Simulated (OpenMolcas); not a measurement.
# Pa⁴⁺ among point charges: CASSCF levels and susceptibility

How does a field of 3 point charges split the states of Pa⁴⁺, and what χT follows?

Program: OpenMolcas 26.06. Level of theory: state-averaged CASSCF, spin-orbit coupling by RASSI with atomic mean-field integrals. These are calculated values, not measurements, unless marked.

## 1. The system

| Quantity | Value |
| --- | --- |
| Species | Pa⁴⁺ (protactinium, Z = 91, 87 electrons) |
| Basis | ANO-RCC-VDZP [8s7p5d3f1g], 84 functions |
| Scalar Hamiltonian | DKH2, point nucleus |
| Inactive shells | 1s 2s 2p 3s 3p 3d 4s 4p 4d 4f 5s 5p 5d 6s 6p |
| Active space | 1 electron in 7 orbitals (5f) |
| Some configurations of this space | 5f |
| Orbitals | optimised for the highest spin of each parity, averaged over all roots |

Outer shells as boxes (Hund's rule):

5f
```
5f [↑ ][  ][  ][  ][  ][  ][  ]
```

The ion sits among 3 point charges of -0.5 e arranged as a planar triangle (D3h), 2.47 Å from the ion.

Each step is its own input file, run in one work folder so that later steps find the files of earlier ones. Labels, J, g values, rates, χT and fits are worked out afterwards by a script from the matrices that RASSI stores.

## 2. Basis and integrals

a.inp reads:

```
&GATEWAY
Coord
1

Pa 0.0 0.0 0.0
Basis=ANO-RCC-VDZP
Group=NoSym
NoMove
AngMom=0.0 0.0 0.0
AMFI
XField
3 Angstrom 0
2.470000 0.000000 0.000000 -0.500000
-1.235000 2.139083 0.000000 -0.500000
-1.235000 -2.139083 0.000000 -0.500000
&SEWARD
```

Command:

```bash
$ OMP_NUM_THREADS=1 MOLCAS_MEM=2252 MOLCAS_PROJECT=a pymolcas a.inp > a.log
```

What it wrote:

```text
Basis set label: PA.ANO-RCC...8S7P5D3F1G.

      Electronic valence basis set:
      ------------------
      Associated Effective Charge  91.000000 au
      Associated Actual Charge     91.000000 au
      Nuclear Model: Point charge

      Shell  nPrim  nBasis  Cartesian Spherical Contaminant
         s      27       8        X
         p      24       7        X
         d      18       5                 X
         f      14       3                 X
         g       6       1                 X
                  Relativistic Douglas-Kroll-Hess integrals:
                    - DKH order of Hamiltonian: 2
                    - DKH order of Properties : 0
                  Atomic mean-field integrals
```

## 3. CASSCF: doublets, 7 roots

a.inp reads:

```
&RASSCF
FileOrb=start.orb
Symmetry=1
Spin=2
nActEl=1 0 0
Inactive=43
Ras2=7
CIRoot=7 7 1
SDav=7
CIMx=300
Iter=120 100
PrWF=0.3
OrbListing=Nothing
MaxOrb=0
>>> COPY $Project.JobIph JOB001
```

start.orb holds the contracted functions of the basis, ordered by shell, or the orbitals of the step before.

What it wrote, shortened:

```text
[...]
      Number of active orbitals                  7
[...]
      Spin quantum number                      0.5
[...]
      Active orbitals                            7
[...]
      Number of CSFs                             7
      Number of root(s) required                 7
[...]
      Convergence after 10 iterations
[...]
      Natural orbitals and occupation numbers for root  1
      sym 1:   0.000000   0.000000  -0.000000   1.000000   0.000000  -0.000000  -0.000000
      Natural orbitals and occupation numbers for root  2
      sym 1:   0.000000  -0.000000   1.000000   0.000000  -0.000000   0.000000   0.000000
      Natural orbitals and occupation numbers for root  3
      sym 1:   1.000000   0.000000   0.000000  -0.000000  -0.000000   0.000000   0.000000
::    RASSCF root number  1 Total energy: -27176.71505791
::    RASSCF root number  2 Total energy: -27176.71447946
::    RASSCF root number  3 Total energy: -27176.71447946
::    RASSCF root number  4 Total energy: -27176.71298304
::    RASSCF root number  5 Total energy: -27176.71298304
::    RASSCF root number  6 Total energy: -27176.70886826
::    RASSCF root number  7 Total energy: -27176.70848766
```

## 4. RASSI: spin-orbit coupling between the states

a.inp reads:

```
&RASSI
NrOfJobIphs=1 7
1 2 3 4 5 6 7
IphNames
JOB001
EJob
SpinOrbit
DIPRint=1.0
SOCoupling=1000.0
Subsets=2
Property=9
'ANGMOM' 1 'ANGMOM' 2 'ANGMOM' 3 'MLTPL  1' 1 'MLTPL  1' 2 'MLTPL  1' 3
'AMFI' 1 'AMFI' 2 'AMFI' 3
SOProperty=3
'ANGMOM' 1 'ANGMOM' 2 'ANGMOM' 3
```

Command:

```bash
$ OMP_NUM_THREADS=1 MOLCAS_MEM=2252 MOLCAS_PROJECT=a pymolcas a.inp > a.log
```

What it wrote, shortened:

```text
SPIN-FREE ENERGIES:
  (Shifted by EMIN (a.u.) =     -27176.7150579108)
 SF State       Relative EMIN(au)   Rel lowest level(eV)    D:o, cm**(-1)      L_eff
     1             0.0000000000        0.0000000000              0.0000         3.0
     2             0.0005784476        0.0157403601            126.9546         3.0
     3             0.0005784476        0.0157403601            126.9546         3.0
     4             0.0020748737        0.0564601888            455.3821         3.0
     5             0.0020748737        0.0564601888            455.3821         3.0
     6             0.0061896532        0.1684290453           1358.4719         3.0
     7             0.0065702551        0.1787857488           1442.0043         3.0
     Dipole printing threshold changed to   1.00000000E+00
[...]
Eigenvalues of complex Hamiltonian:
   -----------------------------------
  (Shifted by EMIN (a.u.) =     -27176.7150579108)
 SO State       Relative EMIN(au)   Rel lowest level(eV)    D:o, cm**(-1)     J-value
     1            -0.0163003253        0.0000000000              0.0000         2.5
     2            -0.0163003253        0.0000000000              0.0000         2.5
     3            -0.0149965771        0.0354767940            286.1396         2.1
     4            -0.0149965771        0.0354767940            286.1396         2.1
     5            -0.0110641287        0.1424841677           1149.2123         1.2
     6            -0.0110641287        0.1424841677           1149.2123         1.2
     7             0.0127141586        0.7895243272           6367.9432         3.5
     8             0.0127141586        0.7895243272           6367.9432         3.5
     9             0.0134968372        0.8108220970           6539.7212         3.2
    10             0.0134968372        0.8108220970           6539.7212         3.2
    11             0.0152664418        0.8589754912           6928.1046         2.6
[...]
```

These steps took 3.7 s in all on 1 thread, shared host.

Spin-free states, with their symmetry labels:

```csv
state,degeneracy,E (cm-1),free-ion L (%)
2A2,1,0,F (100)
2E,2,127,F (100)
2E,2,455,F (100)
2A2,1,1358,F (100)
2A1,1,1442,F (100)
```

With spin-orbit coupling:

```
E (cm-1)  Degeneracy  Label  2S+1     J  abs mJ (%)               g
     0.0           2   E1/2     2  2.50   1/2 (100)  0.88 2.56 2.56
   286.1           2   E3/2     2  2.50   3/2 (100)  0.00 0.00 2.61
    1149           2   E1/2     2  2.50   5/2 (100)  0.01 0.01 4.37
    6368           2   E1/2     2  3.50   1/2 (100)  1.12 4.56 4.56
    6540           2   E3/2     2  3.50   3/2 (100)  0.00 0.00 3.39
    6928           2   E1/2     2  3.50   5/2 (100)  0.15 0.15 5.62
    7737           2   E1/2     2  3.50   7/2 (100)  0.15 0.15 7.99
```

Labels of spin-orbit levels are those of the rotation subgroup (D3 for D3h). Principal g values are given for doublets only; a zero marks a field direction without first-order Zeeman splitting.

Powder χT (cm³ K/mol): 0.44 at 2 K, 0.44 at 5 K, 0.45 at 10 K, 0.47 at 20 K, 0.52 at 50 K, 0.60 at 100 K, 0.66 at 150 K, 0.69 at 200 K, 0.72 at 250 K, 0.73 at 300 K.

Stevens parameters of the J = 5/2 multiplet, 1149 cm⁻¹ wide (cm⁻¹): B20 = 6.500e+01, B40 = 3.462e-01.

Orbitals of the lowest block (energies include the constant potential of the surroundings):

```csv
shell,space,energy (hartree),mean occupation,⟨r²⟩ (bohr²)
1s,inactive,-4150.6016,2.000,0.000241
2s,inactive,-781.2098,2.000,0.00396
2p,inactive,-657.9089,6.000,0.00350
3s,inactive,-200.4468,2.000,0.0258
3p,inactive,-165.4393,6.000,0.0273
3d,inactive,-131.8994,10.000,0.0230
4s,inactive,-53.1709,2.000,0.120
4p,inactive,-41.4742,6.000,0.138
4d,inactive,-28.6380,10.000,0.152
4f,inactive,-15.1816,14.000,0.153
5s,inactive,-13.0618,2.000,0.527
5p,inactive,-9.3405,6.000,0.658
5d,inactive,-4.9811,10.000,0.928
5f,RAS2,,1.000,2.24
6s,inactive,-3.0302,2.000,2.54
6p,inactive,-1.9798,6.000,3.49
```

## 5. Outcome

| quantity | value |
| --- | --- |
| method | CASSCF |
| spin-free ground state | 2A2, 1-fold in its orbital part |
| first state of the same spin within the active space | 2E at 127 cm⁻¹ |
| lowest level | 2-fold E1/2, g = 0.88, 2.56, 2.56 |
| next level | 286.1 cm⁻¹ |
| χT at 300 K | 0.73 cm³ K/mol |
| effective moment at 300 K | 2.42 μB |

What this shows: The spin-free ground state (2A2) comes to 100 % from free-ion F terms and keeps the highest spin of the shell. Point charges carry no covalency, so the field is a model and not that of real ligands.
